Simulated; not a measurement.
# BaTiO3: band edges up the ladder, part 2 of 3

Aim: the band edges of BaTiO3 at several levels of theory, all at one geometry, and what each level costs.

DFT PBE+U, scalar-relativistic, plane waves, PAW. Steps at another level of theory say so in their titles or inputs.

### Step 3. Full relaxation

Input file input.yaml:

```yaml
crystal:
  lattice:
    - [4.006, 0.0, 0.0]
    - [0.0, 4.006, 0.0]
    - [0.0, 0.0, 4.006]
  atoms:
    - { symbol: Ba, position: [0.5, 0.5, 0.5] }
    - { symbol: Ti, position: [0.0, 0.0, 0.0] }
    - { symbol: O, position: [0.5, 0.0, 0.0] }
    - { symbol: O, position: [0.0, 0.5, 0.0] }
    - { symbol: O, position: [0.0, 0.0, 0.5] }
basis:
  ecutwfc: 420
kpoints:
  mp_grid: { grid: [8, 8, 8] }
hamiltonian:
  xc: pbe
  hubbard: { sites: [{ species: Ti, l: d, u_eff: 4.0 }] }
scf:
  occupations: { method: gaussian, width: 0.02 }
output:
  forces: true
  stress: true
  eigenvalues: true
relax:
  adjacent_minimum: "off"
  f_tol: 0.005
  max_steps: 80
  cell: { stress_tol: 0.05 }
```

Launch:

```sh
$ dft run input.yaml --threads 2 --pin off --max-ram 5120MiB --backend cpu --events-out ev --progress --plain --runs-dir out
```

Log:

```text
Warning: RAYON_NUM_THREADS=2 ignored (pool sized by the plan → 2); use --threads N
Ba: projections on atomic orbitals take those of the free atom [Kr 4d10] 5s2 5p6 6s2, of charge +0.00 (hamiltonian.pseudopotentials.projection_atoms); the dataset's partial waves leave at most 9.7e-6 of an orbital's norm unspanned inside its sphere
Ti: projections on atomic orbitals take those of the free atom [Ne] 3s2 3p6 3d2 4s2, of charge +0.00 (hamiltonian.pseudopotentials.projection_atoms); the dataset's partial waves leave at most 4.1e-7 of an orbital's norm unspanned inside its sphere
O: projections on atomic orbitals take those of the free atom [He] 2s2 2p4, of charge +0.00 (hamiltonian.pseudopotentials.projection_atoms); the dataset's partial waves leave at most 1.9e-8 of an orbital's norm unspanned inside its sphere
Engine: dft, x86_64-unknown-linux-gnu
Pseudopotentials: kind: paw
Pseudopotential: Ba, paw, valence charge 10, recommended cutoff 420 eV (normal), Ba.paw
Pseudopotential: Ti, paw, valence charge 12, recommended cutoff 420 eV (normal), Ti.paw
Pseudopotential: O, paw, valence charge 6, recommended cutoff 420 eV (normal), O.paw
Functional definition: PBE
  parameter kappa = 0.804
  parameter beta = 0.06672455060314922
  exchange = pbe_x(kappa = kappa, mu = beta*pi^2/3)
  correlation = pbe_c(beta = beta)
Crystal: 5 atoms, lattice volume = 64.288 Å³
Basis set: ecut = 420 eV, 1237 PW (Γ), exchange–correlation on 54×54×54 points (8 copies of the dense FFT grid, shifted against one another)
Bands: 25, of which v1, the nominal top of the filled ones, is band 20 counted from 1 (19 counted from 0)
Symmetry: 48 space group operations
Space group: Pm-3m (ITA 221), of the structure as read, at distance tolerance 4.0e-5 Å
k-points: 35 of 512
Non-local potential: Ba, projectors of the file, l = 0: 3, l = 1: 2, l = 2: 2, l = 3: 2
Non-local potential: Ti, projectors of the file, l = 0: 3, l = 1: 2, l = 2: 3, l = 3: 1
Non-local potential: O, projectors of the file, l = 0: 2, l = 1: 2, l = 2: 1
PAW form: soft (Blöchl's): semilocal exchange-correlation on the pseudo side does not see the compensation charge
PAW one-centre angular grid: Ba, 194 points (default); XC on 64 Gauss nodes
PAW one-centre angular grid: Ti, 590 points (default); XC on 64 Gauss nodes
PAW one-centre angular grid: O, 110 points (default); XC on 64 Gauss nodes
Initial density: superposition of atomic densities (chi_scale 0.1, normalization cell, long waves kept (reshape's long-wave potential 0.00 eV rms))
Initial wavefunctions: pseudopotential atomic-orbital guess
Functional: x = pbe(κ = 0.804, μ = 0.2195149727645171), c = pbe(β = 0.06672455060314922)
SCF iter   1: F=—  HF=-10156.878653 eV  |F-HF|=—  |Δ(HF+E_count)|=         —  Δρ=6.16e-2  dr2=3.64e0  ethr=3.10e-3  ⟨swp⟩=7.7  Hψ=4781  notcnv=0
preconditioner: auto → Resta (q_TF=auto, 2.521 Å⁻¹)  ε∞=5.3  [insulator: Δε(μ)=3.473 eV  Ē_g=12.181 eV  σ=0.020 eV  W_gap=1.00  n_scr=18 (ndim 8)  ℏωp=25.4 eV  f_vac=0.000  D(μ)=0.00/eV (n_scr^D=0)  ε∞_Penn≈5.3]
SCF iter   2: F=—  HF=-10156.182460 eV  |F-HF|=—  |Δ(HF+E_count)|=   6.96e-1  Δρ=3.25e-2  dr2=6.32e-1  ethr=3.10e-3  ⟨swp⟩=3.0  Hψ=2159  notcnv=0  defer=35
SCF iter   3: F=—  HF=-10156.110813 eV  |F-HF|=—  |Δ(HF+E_count)|=   7.16e-2  Δρ=1.44e-2  dr2=1.73e-1  ethr=1.58e-3  ⟨swp⟩=2.3  Hψ=1375  notcnv=0  defer=35
SCF iter   4: F=—  HF=-10156.102817 eV  |F-HF|=—  |Δ(HF+E_count)|=   8.00e-3  Δρ=7.02e-3  dr2=2.86e-2  ethr=4.32e-4  ⟨swp⟩=2.5  Hψ=1458  notcnv=0  defer=35
SCF iter   5: F=—  HF=-10156.103595 eV  |F-HF|=—  |Δ(HF+E_count)|=   7.78e-4  Δρ=1.76e-3  dr2=1.97e-3  ethr=7.16e-5  ⟨swp⟩=3.4  Hψ=1922  notcnv=0  defer=35
SCF iter   6: F=—  HF=-10156.104148 eV  |F-HF|=—  |Δ(HF+E_count)|=   5.52e-4  Δρ=4.06e-4  dr2=1.05e-4  ethr=4.92e-6  ⟨swp⟩=2.2  Hψ=1444  notcnv=0  defer=35
SCF iter   7: F=—  HF=-10156.104197 eV  |F-HF|=—  |Δ(HF+E_count)|=   4.96e-5  Δρ=7.74e-5  dr2=3.28e-6  ethr=2.62e-7  ⟨swp⟩=2.1  Hψ=1461  notcnv=0  defer=35
SCF iter   8: F=—  HF=-10156.104198 eV  |F-HF|=—  |Δ(HF+E_count)|=   8.80e-7  Δρ=1.23e-5  dr2=1.36e-7  ethr=8.19e-9  ⟨swp⟩=2.0  Hψ=1386  notcnv=0  defer=35
SCF iter   9: F=-10156.104198 eV  HF=-10156.104198 eV  |F-HF|=1.65e-9  |Δ(HF+E_count)|=   1.37e-7  Δρ=1.59e-6  dr2=1.80e-9  ethr=2.50e-10  ⟨swp⟩=10.7  Hψ=4320  notcnv=0
SCF 1 converged in 9 iterations: F = -10156.104198 eV  dr2 = 1.80e-9
relax step   1: F+E_penalty+E_count = -10156.10419829 eV  Δ(F+E_penalty+E_count) = +0.000e0 eV  max|allowed force component| = 7.994e-30 eV/Å  Δτ_max = 0.0000 Å  P = +2.870 GPa  Ω = 64.288 Å³  (9 SCF iters, dr2 threshold 1.00e-7 eV, accepted)
Crystal: 5 atoms, lattice volume = 65.444 Å³
Basis set: ecut = 420 eV, 1309 PW (Γ), exchange–correlation on 54×54×54 points (8 copies of the dense FFT grid, shifted against one another)
Initial density: handed on by an earlier stage of this run
Initial wavefunctions: those handed on with the density
iter 1 solved again at ethr=8.23e-6 eV; its pass at ethr=3.10e-3 eV (dr2=3.29e-3 eV) is discarded
SCF iter   1: F=—  HF=-10156.110207 eV  |F-HF|=—  |Δ(HF+E_count)|=         —  Δρ=2.46e-3  dr2=3.47e-3  ethr=8.23e-6  ⟨swp⟩=1.0  Hψ=4613  notcnv=0
preconditioner: auto → Resta (q_TF=auto, 2.513 Å⁻¹)  ε∞=5.9  [insulator: Δε(μ)=2.175 eV  Ē_g=11.754 eV  σ=0.020 eV  W_gap=1.00  n_scr=18 (ndim 8)  ℏωp=26.0 eV  f_vac=0.000  D(μ)=0.00/eV (n_scr^D=0)  ε∞_Penn≈5.9]
SCF iter   2: F=—  HF=-10156.109751 eV  |F-HF|=—  |Δ(HF+E_count)|=   4.56e-4  Δρ=1.30e-3  dr2=9.56e-4  ethr=8.23e-6  ⟨swp⟩=2.0  Hψ=1567  notcnv=0
SCF iter   3: F=—  HF=-10156.109627 eV  |F-HF|=—  |Δ(HF+E_count)|=   1.23e-4  Δρ=4.10e-4  dr2=5.63e-5  ethr=2.39e-6  ⟨swp⟩=2.1  Hψ=1396  notcnv=0
SCF iter   4: F=—  HF=-10156.109661 eV  |F-HF|=—  |Δ(HF+E_count)|=   3.38e-5  Δρ=7.26e-5  dr2=2.53e-6  ethr=1.41e-7  ⟨swp⟩=2.1  Hψ=1485  notcnv=0
SCF iter   5: F=-10156.109664 eV  HF=-10156.109664 eV  |F-HF|=6.17e-8  |Δ(HF+E_count)|=   2.71e-6  Δρ=2.29e-5  dr2=2.84e-7  ethr=1.25e-9  ⟨swp⟩=6.2  Hψ=4154  notcnv=0
SCF 2 converged in 5 iterations: F = -10156.109664 eV  dr2 = 2.84e-7
relax step   2: F+E_penalty+E_count = -10156.10966373 eV  Δ(F+E_penalty+E_count) = -5.465e-3 eV  max|allowed force component| = 1.823e-29 eV/Å  Δτ_max = 0.0000 Å  P = -0.229 GPa  Ω = 65.444 Å³  energy of the carried Pulay correction = -3.891e-3 eV  (5 SCF iters, dr2 threshold 5.00e-7 eV, accepted)
Crystal: 5 atoms, lattice volume = 65.357 Å³
iter 1 solved again at ethr=3.92e-8 eV; its pass at ethr=3.10e-3 eV (dr2=1.57e-5 eV) is discarded
SCF iter   1: F=—  HF=-10156.110021 eV  |F-HF|=—  |Δ(HF+E_count)|=         —  Δρ=1.72e-4  dr2=1.56e-5  ethr=3.92e-8  ⟨swp⟩=2.0  Hψ=4483  notcnv=0
preconditioner: auto → Resta (q_TF=auto, 2.514 Å⁻¹)  ε∞=5.9  [insulator: Δε(μ)=2.215 eV  Ē_g=11.788 eV  σ=0.020 eV  W_gap=1.00  n_scr=18 (ndim 8)  ℏωp=26.0 eV  f_vac=0.000  D(μ)=0.00/eV (n_scr^D=0)  ε∞_Penn≈5.9]
SCF iter   2: F=—  HF=-10156.110019 eV  |F-HF|=—  |Δ(HF+E_count)|=   2.14e-6  Δρ=9.07e-5  dr2=4.59e-6  ethr=3.89e-8  ⟨swp⟩=2.0  Hψ=1397  notcnv=0
SCF iter   3: F=—  HF=-10156.110018 eV  |F-HF|=—  |Δ(HF+E_count)|=   5.85e-7  Δρ=3.05e-5  dr2=2.37e-7  ethr=1.15e-8  ⟨swp⟩=2.5  Hψ=1535  notcnv=0
SCF iter   4: F=-10156.110018 eV  HF=-10156.110018 eV  |F-HF|=3.21e-9  |Δ(HF+E_count)|=   9.83e-8  Δρ=4.57e-6  dr2=8.25e-9  ethr=3.29e-10  ⟨swp⟩=5.9  Hψ=3972  notcnv=0
SCF 3 converged in 4 iterations: F = -10156.110018 eV  dr2 = 8.25e-9
relax step   3: F+E_penalty+E_count = -10156.11001802 eV  Δ(F+E_penalty+E_count) = -3.543e-4 eV  max|allowed force component| = 3.642e-30 eV/Å  Δτ_max = 0.0000 Å  P = -0.005 GPa  Ω = 65.357 Å³  energy of the carried Pulay correction = -3.600e-3 eV  (4 SCF iters, dr2 threshold 1.32e-7 eV, accepted)
Initial wavefunctions: pseudopotential atomic-orbital guess (no wavefunctions were taken with the density)
iter 1 solved again at ethr=2.74e-8 eV; its pass at ethr=3.10e-3 eV (dr2=1.10e-5 eV) is discarded
SCF iter   1: F=—  HF=-10156.113920 eV  |F-HF|=—  |Δ(HF+E_count)|=         —  Δρ=1.55e-4  dr2=2.01e-6  ethr=2.74e-8  ⟨swp⟩=3.4  Hψ=7131  notcnv=0
preconditioner: auto → Resta (q_TF=auto, 2.514 Å⁻¹)  ε∞=5.9  [insulator: Δε(μ)=2.213 eV  Ē_g=11.786 eV  σ=0.020 eV  W_gap=1.00  n_scr=18 (ndim 8)  ℏωp=26.0 eV  f_vac=0.000  D(μ)=0.00/eV (n_scr^D=0)  ε∞_Penn≈5.9]
SCF iter   2: F=—  HF=-10156.113947 eV  |F-HF|=—  |Δ(HF+E_count)|=   2.71e-5  Δρ=7.71e-5  dr2=8.82e-7  ethr=5.02e-9  ⟨swp⟩=2.0  Hψ=1450  notcnv=0
SCF iter   3: F=—  HF=-10156.113954 eV  |F-HF|=—  |Δ(HF+E_count)|=   7.37e-6  Δρ=3.72e-5  dr2=1.74e-7  ethr=2.20e-9  ⟨swp⟩=2.5  Hψ=1423  notcnv=0
SCF iter   4: F=—  HF=-10156.113956 eV  |F-HF|=—  |Δ(HF+E_count)|=   1.74e-6  Δρ=4.95e-6  dr2=3.48e-9  ethr=4.35e-10  ⟨swp⟩=2.0  Hψ=1427  notcnv=0
SCF iter   5: F=—  HF=-10156.113956 eV  |F-HF|=—  |Δ(HF+E_count)|=   1.83e-8  Δρ=7.48e-7  dr2=3.98e-10  ethr=8.70e-12  ⟨swp⟩=2.0  Hψ=1545  notcnv=0
SCF iter   6: F=-10156.113956 eV  HF=-10156.113956 eV  |F-HF|=5.46e-12  |Δ(HF+E_count)|=  2.71e-10  Δρ=1.72e-7  dr2=1.85e-11  ethr=1.00e-12  ⟨swp⟩=5.3  Hψ=3235  notcnv=0
SCF 4 converged in 6 iterations: F = -10156.113956 eV  dr2 = 1.85e-11
relax step   4: F+E_penalty+E_count = -10156.11395593 eV  Δ(F+E_penalty+E_count) = -3.938e-3 eV  max|allowed force component| = 1.893e-30 eV/Å  Δτ_max = 0.0000 Å  P = +0.100 GPa  Ω = 65.357 Å³  stress off target by 1.00e-1 GPa  SCF on the basis re-selected at this cell (its energy is not comparable with the rows above)  (6 SCF iters)
basis re-selected at this cell: Δ(F+E_penalty+E_count) = -3.938e-3 eV, ΔP = +0.106 GPa vs the last step (what re-selecting the basis moved, of the pressure what is left beyond the Pulay correction that the steps carried, after the strain that the cell walked since its last selection, with what the two solves' SCF thresholds leave and, on support functions, any second-order correction that the steps lacked; it is no measure of the basis error at this ecutwfc). This SCF's stress stands 1.00e-1 GPa from its target on what of the cell is left free (relax.cell.stress_tol is 5.00e-2 GPa) and its largest allowed force component is 1.89e-30 eV/Å (relax.f_tol is 5.00e-3 eV/Å): not within both, so this SCF does not close the relaxation
Crystal: 5 atoms, lattice volume = 65.396 Å³
iter 1 solved again at ethr=9.48e-9 eV; its pass at ethr=3.10e-3 eV (dr2=3.79e-6 eV) is discarded
SCF iter   1: F=—  HF=-10156.113839 eV  |F-HF|=—  |Δ(HF+E_count)|=         —  Δρ=8.10e-5  dr2=3.77e-6  ethr=9.48e-9  ⟨swp⟩=2.1  Hψ=4498  notcnv=0
preconditioner: auto → Resta (q_TF=auto, 2.514 Å⁻¹)  ε∞=5.9  [insulator: Δε(μ)=2.210 eV  Ē_g=11.781 eV  σ=0.020 eV  W_gap=1.00  n_scr=18 (ndim 8)  ℏωp=26.0 eV  f_vac=0.000  D(μ)=0.00/eV (n_scr^D=0)  ε∞_Penn≈5.9]
SCF iter   2: F=—  HF=-10156.113838 eV  |F-HF|=—  |Δ(HF+E_count)|=   4.95e-7  Δρ=4.29e-5  dr2=1.04e-6  ethr=9.42e-9  ⟨swp⟩=2.0  Hψ=1396  notcnv=0
SCF iter   3: F=—  HF=-10156.113838 eV  |F-HF|=—  |Δ(HF+E_count)|=   1.33e-7  Δρ=1.35e-5  dr2=6.06e-8  ethr=2.60e-9  ⟨swp⟩=2.8  Hψ=1538  notcnv=0
SCF iter   4: F=-10156.113838 eV  HF=-10156.113838 eV  |F-HF|=2.58e-9  |Δ(HF+E_count)|=   3.65e-8  Δρ=2.40e-6  dr2=2.72e-9  ethr=6.31e-11  ⟨swp⟩=5.9  Hψ=3900  notcnv=0
SCF 5 converged in 4 iterations: F = -10156.113838 eV  dr2 = 2.72e-9
relax step   5: F+E_penalty+E_count = -10156.11383814 eV  Δ(F+E_penalty+E_count) = +1.178e-4 eV  max|allowed force component| = 1.972e-30 eV/Å  Δτ_max = 0.0000 Å  P = +0.002 GPa  Ω = 65.396 Å³  energy of the carried Pulay correction = -1.303e-4 eV  (4 SCF iters, dr2 threshold 2.52e-8 eV, accepted)
iter 1 solved again at ethr=2.62e-8 eV; its pass at ethr=3.10e-3 eV (dr2=1.05e-5 eV) is discarded
SCF iter   1: F=—  HF=-10156.113953 eV  |F-HF|=—  |Δ(HF+E_count)|=         —  Δρ=4.99e-6  dr2=4.46e-9  ethr=2.62e-8  ⟨swp⟩=3.4  Hψ=7133  notcnv=0
preconditioner: auto → Resta (q_TF=auto, 2.514 Å⁻¹)  ε∞=5.9  [insulator: Δε(μ)=2.211 eV  Ē_g=11.782 eV  σ=0.020 eV  W_gap=1.00  n_scr=18 (ndim 8)  ℏωp=26.0 eV  f_vac=0.000  D(μ)=0.00/eV (n_scr^D=0)  ε∞_Penn≈5.9]
SCF iter   2: F=—  HF=-10156.113955 eV  |F-HF|=—  |Δ(HF+E_count)|=   2.36e-6  Δρ=2.66e-6  dr2=1.94e-9  ethr=1.12e-11  ⟨swp⟩=2.6  Hψ=1597  notcnv=0
SCF iter   3: F=—  HF=-10156.113955 eV  |F-HF|=—  |Δ(HF+E_count)|=   2.22e-9  Δρ=1.48e-6  dr2=1.07e-9  ethr=4.86e-12  ⟨swp⟩=2.3  Hψ=1301  notcnv=0
SCF iter   4: F=-10156.113955 eV  HF=-10156.113955 eV  |F-HF|=3.09e-11  |Δ(HF+E_count)|=  1.36e-10  Δρ=2.51e-7  dr2=2.68e-11  ethr=1.00e-12  ⟨swp⟩=4.2  Hψ=3813  notcnv=0
SCF 6 converged in 4 iterations: F = -10156.113955 eV  dr2 = 2.68e-11
relax step   6: F+E_penalty+E_count = -10156.11395507 eV  Δ(F+E_penalty+E_count) = -1.169e-4 eV  max|allowed force component| = 2.491e-30 eV/Å  Δτ_max = 0.0000 Å  P = +0.004 GPa  Ω = 65.396 Å³  stress off target by 3.99e-3 GPa  SCF on the basis re-selected at this cell (its energy is not comparable with the rows above)  (4 SCF iters)
basis re-selected at this cell: Δ(F+E_penalty+E_count) = -1.169e-4 eV, ΔP = +0.002 GPa vs the last step (what re-selecting the basis moved, of the pressure what is left beyond the Pulay correction that the steps carried, after the strain that the cell walked since its last selection, with what the two solves' SCF thresholds leave and, on support functions, any second-order correction that the steps lacked; it is no measure of the basis error at this ecutwfc). This SCF's stress stands 3.99e-3 GPa from its target on what of the cell is left free (relax.cell.stress_tol is 5.00e-2 GPa) and its largest allowed force component is 2.49e-30 eV/Å (relax.f_tol is 5.00e-3 eV/Å): within both
SCF converged after 4 iterations
Free energy (F): -10156.113955 eV
Harris-Foulkes:  -10156.113955 eV  (|F-HF|=3.09e-11)
Internal energy: -10156.113955 eV  (E = F + TS)
E sigma→0 (E₀):  -10156.113955 eV
Fermi energy:    11.312245 eV
--- Per-component energies (eV) ---
  E_band       = -154.139014
  E_kinetic    = 967.642033
  E_local      = -2110.711514  (includes V_loc(G=0)·N_el)
  E_nonlocal   = 201.763315
  E_hartree    = 818.899650
  E_xc         = -491.274690
  E_vxc        = -545.837685  (∫ρ·V_xc dr)
  E_hubbard    = 3.336316  (on-site DFT+U / exact-exchange correction)
  E_vhub       = 2.329975  (the Hubbard potential's part of the band-sum identity)
  E_paw        = -6743.368864  (= ΣΔE_a)
  E_vpaw       = -307.131982  (= ΣTr[D̂ρ^β])
  E_aug_tail   = 0.007451  (compensation charges beyond the density's cutoff)
  E_ewald      = -2802.407652
  E_smearing   = -0.000000  (= −TS)
  E_closure    = 0.000000  (closes the sum)
  Σ components = -10156.113955   (vs F -10156.113955, Δ=0.00e0)
--- Forces (eV/Å), atoms counted from 1 ---
  atom   1  Ba     0.00000000    -0.00000000    -0.00000000
  atom   2  Ti     0.00000000    -0.00000000     0.00000000
  atom   3  O      0.00000000     0.00000000    -0.00000000
  atom   4  O     -0.00000000    -0.00000000    -0.00000000
  atom   5  O     -0.00000000     0.00000000     0.00000000
  max |Σ_I F_I| component: 3.70e-30 eV/Å
--- Stress (GPa, compression-positive) ---
        0.003995      -0.000000       0.000000
       -0.000000       0.003995       0.000000
        0.000000       0.000000       0.003995
  P = ⅓ Tr σ = 0.0040 GPa (0.040 kbar)
--- Band table (eV; the first three rows and the last of 35) ---
  k-point 0: bands = ["-47.5752", "-23.7311", "-23.7311", "-23.7311", "-14.5350", "-6.6585", "-5.8713", "-5.8713", "0.2709", "0.2709", "0.2709", "7.7961", "7.7961", "7.7961", "9.1115", "9.1115", "9.1115", "10.0351", "10.0351", "10.0351", "12.4179", "12.4179", "12.4179", "13.7689", "13.7689"]
  k-point 1: bands = ["-47.5751", "-23.7368", "-23.7309", "-23.7309", "-14.5193", "-6.6616", "-5.8722", "-5.8674", "0.2960", "0.2960", "0.3283", "7.5466", "7.7608", "7.7608", "8.9751", "8.9751", "8.9861", "9.6559", "9.9335", "9.9335", "12.4330", "12.6662", "12.6662", "13.7746", "14.1878"]
  k-point 2: bands = ["-47.5747", "-23.7507", "-23.7303", "-23.7303", "-14.4811", "-6.7021", "-5.8579", "-5.8351", "0.3582", "0.3582", "0.4653", "6.9674", "7.6428", "7.6428", "8.7111", "8.7298", "8.7298", "8.9828", "9.7220", "9.7220", "12.4701", "13.1941", "13.1941", "13.7851", "14.9458"]
  k-point 34: bands = ["-47.5732", "-23.7661", "-23.7661", "-23.7661", "-14.2917", "-5.7671", "-5.7671", "-5.7671", "-0.3592", "-0.3592", "-0.3592", "5.5888", "6.4258", "6.4258", "7.9899", "7.9899", "7.9899", "10.2066", "10.2066", "10.2066", "14.3999", "14.3999", "14.3999", "16.8451", "16.8451"]
Occupation matrices written to <dir>
--- Relaxed structure (4 steps of the walk, 4 accepted, 2 SCFs on fresh bases) ---
  F+E_penalty+E_count = -10156.11395507 eV   max|allowed force component| = 2.491e-30 eV/Å   (the final SCF, on the basis selected at the relaxed cell)
  cell:  # Å, volume = 65.3958 Å³
    - [4.028869691030053, 4.172848212839011e-34, 9.62964972193618e-35]
    - [2.8888949165808534e-34, 4.028869691030053, 0.0]
    - [-1.6049416203226964e-34, 0.0, 4.028869691030053]
  atoms:
    - { symbol: Ba, position: [0.5, 0.5, 0.5] }
    - { symbol: Ti, position: [-1.802855040483856e-36, -2.503965333748846e-36, 5.007930668436322e-38] }
    - { symbol: O, position: [0.5, -1.625040943736055e-48, 5.007930666432182e-38] }
    - { symbol: O, position: [2.0031722657548998e-37, 0.5, 5.007930666158977e-38] }
    - { symbol: O, position: [2.0031722658733033e-37, -2.0769386704544126e-47, 0.5] }
```

Wall time 12 s (2 threads of Intel Xeon Platinum 8488C (Sapphire Rapids), shared host); peak memory 0.47 GiB.

The steps of the relaxation:

```csv
step,energy from step 1 (eV/cell),largest force component (eV/Å),pressure (GPa),volume (Å³)
1,0.0000,0.0000,2.87,64.29
2,-0.0055,0.0000,-0.23,65.44
3,-0.0058,0.0000,-0.01,65.36
4,-0.0098,0.0000,0.10,65.36
5,-0.0096,0.0000,0.00,65.40
6,-0.0098,0.0000,0.00,65.40
```

Step 1 is the start. Steps 4, 6 each repeat the geometry before them on a plane-wave basis chosen anew, so the energy can jump there without any move.

|  | before | after | change |
| --- | --- | --- | --- |
| a (Å) | 4.006 | 4.029 | +0.6 % |
| b (Å) | 4.006 | 4.029 | +0.6 % |
| c (Å) | 4.006 | 4.029 | +0.6 % |
| volume (Å³/atom) | 12.86 | 13.08 | +1.7 % |
| shortest distance (Å) | 2.003 | 2.014 | +0.6 % |
| space group (0.01 Å) | Pm-3m | Pm-3m | same |

Forces and stress were held to the start's 48 operations: a distortion of lower symmetry was not tested.

[end of part 2 of 3]
